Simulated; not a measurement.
# WNF3: one molecule under many settings

Aim: run WNF3 under a spread of inputs, and see what each costs and gives.

The runs use an electronic-structure code, Gaussian basis; the settings change from run to run.

## Step 1: The relaxed structure

The structure was relaxed beforehand with PBE0-D4/def2-SVP. W takes a core potential in def2 sets; no spin-orbit term is included.

5 atoms, charge 0, spin multiplicity 1.

Atoms are counted from 1 here; the program's logs count them from 0.

Bond lengths: W1–N2 1.651 Å, W1–F3 1.859 Å, W1–F4 1.859 Å, W1–F5 1.859 Å. Angles: N2–W1–F3 103.7°, N2–W1–F4 103.7°, N2–W1–F5 103.7°, F3–W1–F4 114.6°, F3–W1–F5 114.6°, F4–W1–F5 114.6°.

## Step 2: SVWN5/def2-TZVPP

Options: coordinates scaled by 1.05.

Contents of in.yaml:

```yaml
crystal:
  periodic: [false, false, false]
  atoms:
    - {symbol: W, position_ang: [0.000316, -0.000572, -0.069090]}
    - {symbol: N, position_ang: [-0.007612, 0.013812, 1.664055]}
    - {symbol: F, position_ang: [1.899047, -0.002485, -0.522999]}
    - {symbol: F, position_ang: [-0.947479, 1.637100, -0.549627]}
    - {symbol: F, position_ang: [-0.944261, -1.647855, -0.522349]}
basis:
  gaussian: {orbitals: def2-TZVPP}
hamiltonian: {xc: {name: SVWN5}}
output: {forces: true}
```

Command:

```
dft run in.yaml --threads 4 --pin off --events-out ev --progress --plain --max-ram 3916MiB
```

The program printed:

```text
Functional definition: SVWN5
  name "SVWN5"
  cite "Dirac, Proc. Camb. Phil. Soc. 26, 376 (1930) doi:10.1017/S0305004100016108"
  cite "Slater, Phys. Rev. 81, 385 (1951) doi:10.1103/PhysRev.81.385"
  cite "Vosko, Wilk & Nusair, Can. J. Phys. 58, 1200 (1980) doi:10.1139/p80-159"
  exchange = slater_x
  correlation = vwn5_c
958 factors; their error is unknown
mean field evaluation 1: about -11382.9267 eV, gradient 1.2e2 eV
mean field evaluation 2: about -11069.9407 eV, gradient 3.4e2 eV
mean field evaluation 4: about -11408.4020 eV, gradient 2.0e1 eV
mean field evaluation 8: about -11409.2435 eV, gradient 2.0e0 eV
mean field evaluation 16: about -11409.2411 eV, gradient 5.0e-3 eV
mean field -11409.24114421 eV, -419.2818785884 hartree, gradient 5.3e-5 eV, S^2 0.000000; 0 other end points of the search recorded, 0 dependent functions left out
the calculation of the forces begins
reference -11409.24117537 eV, -419.2818797334 hartree; 24, 24 occupied and 156, 156 virtual orbitals, 958 factors
Total energy: -11409.24117537 eV, -419.2818797334 hartree
Atom 0 at     0.000316    -0.000572    -0.069090 Å, force    -0.008702     0.015749     1.897519 eV/Å
Atom 1 at    -0.007612     0.013812     1.664055 Å, force     0.017905    -0.032491    -3.914684 eV/Å
Atom 2 at     1.899047    -0.002485    -0.522999 Å, force    -2.856585     0.002678     0.659352 eV/Å
Atom 3 at    -0.947479     1.637100    -0.549627 Å, force     1.426111    -2.464171     0.699428 eV/Å
Atom 4 at    -0.944261    -1.647855    -0.522349 Å, force     1.421271     2.478235     0.658385 eV/Å
Dipole moment:     0.001861    -0.003386    -0.407933 e Å
```

Run time: 0.85 s. Hardware: 4 threads of Arm Neoverse V2, shared host.

Largest force 3.915 eV/Å, dipole 1.96 D.

## Step 3: r2SCANh/def2-TZVP

Set apart from the defaults: D4 dispersion.

Contents of in.yaml:

```yaml
crystal:
  periodic: [false, false, false]
  atoms:
    - {symbol: W, position_ang: [0.000301, -0.000544, -0.065800]}
    - {symbol: N, position_ang: [-0.007250, 0.013155, 1.584814]}
    - {symbol: F, position_ang: [1.808616, -0.002367, -0.498094]}
    - {symbol: F, position_ang: [-0.902361, 1.559143, -0.523454]}
    - {symbol: F, position_ang: [-0.899297, -1.569386, -0.497476]}
basis:
  gaussian: {orbitals: def2-TZVP}
hamiltonian: {xc: {name: r2SCANh}, dispersion: d4}
```

The command is unchanged.

The program printed:

```text
Functional definition: r2SCANh
  name "r2SCANh"
  cite "Bursch, Neugebauer, Ehlert & Grimme, J. Chem. Phys. 156, 134105 (2022) doi:10.1063/5.0086040"
  cite "Furness, Kaplan, Ning, Perdew & Sun, J. Phys. Chem. Lett. 11, 8208 (2020) doi:10.1021/acs.jpclett.0c02405"
  cite "Furness, Kaplan, Ning, Perdew & Sun, J. Phys. Chem. Lett. 11, 9248 (2020) doi:10.1021/acs.jpclett.0c03077"
  parent r2scan
  parameter a = 0.1
  parameter k0 = 0.174
  parameter k1 = 0.065
  parameter a1 = 4.9479
  exchange = (1 - a)*r2scan_x(k0 = k0, k1 = k1, a1 = a1) + a*exact_x
  correlation = r2scan_c
947 factors; their error is unknown
mean field evaluation 1: about -11451.2436 eV, gradient 1.1e2 eV
mean field evaluation 2: about -11240.7366 eV, gradient 2.9e2 eV
mean field evaluation 4: about -11465.5983 eV, gradient 5.4e1 eV
mean field evaluation 8: about -11470.8716 eV, gradient 3.9e-1 eV
mean field evaluation 16: about -11470.8913 eV, gradient 4.5e-5 eV
mean field -11470.89129024 eV, -421.5474796669 hartree, gradient 2.7e-5 eV, S^2 0.000000; 0 other end points of the search recorded, 0 dependent functions left out
reference -11470.89129974 eV, -421.5474800161 hartree; 24, 24 occupied and 140, 140 virtual orbitals, 947 factors
Total energy: -11470.91645194 eV, -421.5484043425 hartree
```

Run time: 2.2 s. Hardware: 4 threads of Arm Neoverse V2, shared host.

## Step 4: B2PLYP/def2-SVP

Options: relativity set to scalar.

Changes to in.yaml since step 3:

```diff
@@ -9,3 +9,5 @@
 basis:
-  gaussian: {orbitals: def2-TZVP}
-hamiltonian: {xc: {name: r2SCANh}, dispersion: d4}
+  gaussian: {orbitals: def2-SVP}
+hamiltonian: {xc: {name: B2PLYP}, pseudopotentials: {relativity: scalar}}
+scf: {omitted_lower_state_checks: [starts]}
+output: {forces: true}
```

Launched as before.

The program printed:

```text
Functional definition: B2PLYP
  name "B2PLYP"
  cite "Grimme, J. Chem. Phys. 124, 034108 (2006) doi:10.1063/1.2148954"
  cite "Becke, Phys. Rev. A 38, 3098 (1988) doi:10.1103/PhysRevA.38.3098"
  cite "Lee, Yang & Parr, Phys. Rev. B 37, 785 (1988) doi:10.1103/PhysRevB.37.785"
  parameter a = 0.53
  parameter c = 0.27
  exchange = (1 - a)*b88_x + a*exact_x
  correlation = (1 - c)*lyp_c + c*(mp2_os + mp2_ss)
these checks for a lower state are left out or cut short: starts
835 factors; integrals over basis functions are off by at most 9.8e-4 eV
mean field evaluation 1: about -11432.3614 eV, gradient 9.1e1 eV
mean field evaluation 2: about -11432.5749 eV, gradient 9.1e1 eV
mean field evaluation 4: about -11447.5866 eV, gradient 2.4e1 eV
mean field evaluation 8: about -11448.7146 eV, gradient 6.3e-1 eV
mean field evaluation 16: about -11448.7467 eV, gradient 2.2e-3 eV
mean field -11448.74669417 eV, -420.7336807714 hartree, gradient 3.9e-6 eV, S^2 0.000000; 0 other end points of the search recorded, 0 dependent functions left out
4 core orbitals not correlated: weight in the atoms' cores, before any rotation towards them, 1.000 or more for the frozen orbitals, at most 0.000 for the correlated occupied ones
reference -11448.74687148 eV, -420.7336872877 hartree; 20, 20 occupied and 64, 64 virtual orbitals, 835 factors
second order -37.88006257 eV of doubles, -0.00000000 eV of singles
the calculation of the forces begins
Total energy: -11458.97448838 eV, -421.1095452760 hartree
Relativity: scalar
Atom 0 at     0.000301    -0.000544    -0.065800 Å, force     0.010483    -0.019011    -2.274071 eV/Å
Atom 1 at    -0.007250     0.013155     1.584814 Å, force    -0.011123     0.020179     2.430997 eV/Å
Atom 2 at     1.808616    -0.002367    -0.498094 Å, force     0.440865     0.000037    -0.050285 eV/Å
Atom 3 at    -0.902361     1.559143    -0.523454 Å, force    -0.220505     0.381025    -0.056507 eV/Å
Atom 4 at    -0.899297    -1.569386    -0.497476 Å, force    -0.219720    -0.382231    -0.050134 eV/Å
Dipole moment:     0.001772    -0.003215    -0.388174 e Å
Checks for a lower state left out: starts
```

Run time: 2.6 s. Hardware: 4 threads of Arm Neoverse V2, shared host.

Largest force 2.431 eV/Å, dipole 1.86 D.

## Step 5: The runs in one table

| level | charge | multiplicity | geometry | functions | energy (eV) | time |
| --- | --- | --- | --- | --- | --- | --- |
| SVWN5/def2-TZVPP | 0 | 1 | scaled | 180 | -11409.241 | 0.85 s |
| r2SCANh/def2-TZVP | 0 | 1 | relaxed | 164 | -11470.916 | 2.2 s |
| B2PLYP/def2-SVP | 0 | 1 | relaxed | 88 | -11458.974 | 2.6 s |

## Step 6: What came out

| quantity | value |
| --- | --- |
| runs | 3 |
| quickest | SVWN5/def2-TZVPP, 0.85 s |
| slowest | B2PLYP/def2-SVP, 2.6 s |
| spread of total energies, same state and geometry | 11.9 eV |

Run time spans a factor of 3, from SVWN5/def2-TZVPP to B2PLYP/def2-SVP. The jobs differ in tasks and options as well as level. The totals spread over 12 eV; they can't be compared across methods or bases. At the PBE0-D4/def2-SVP geometry and in the same state, the sound runs without point charges leave forces up to 2.43 eV/Å (B2PLYP/def2-SVP), against 3.9 eV/Å where the atoms were moved.
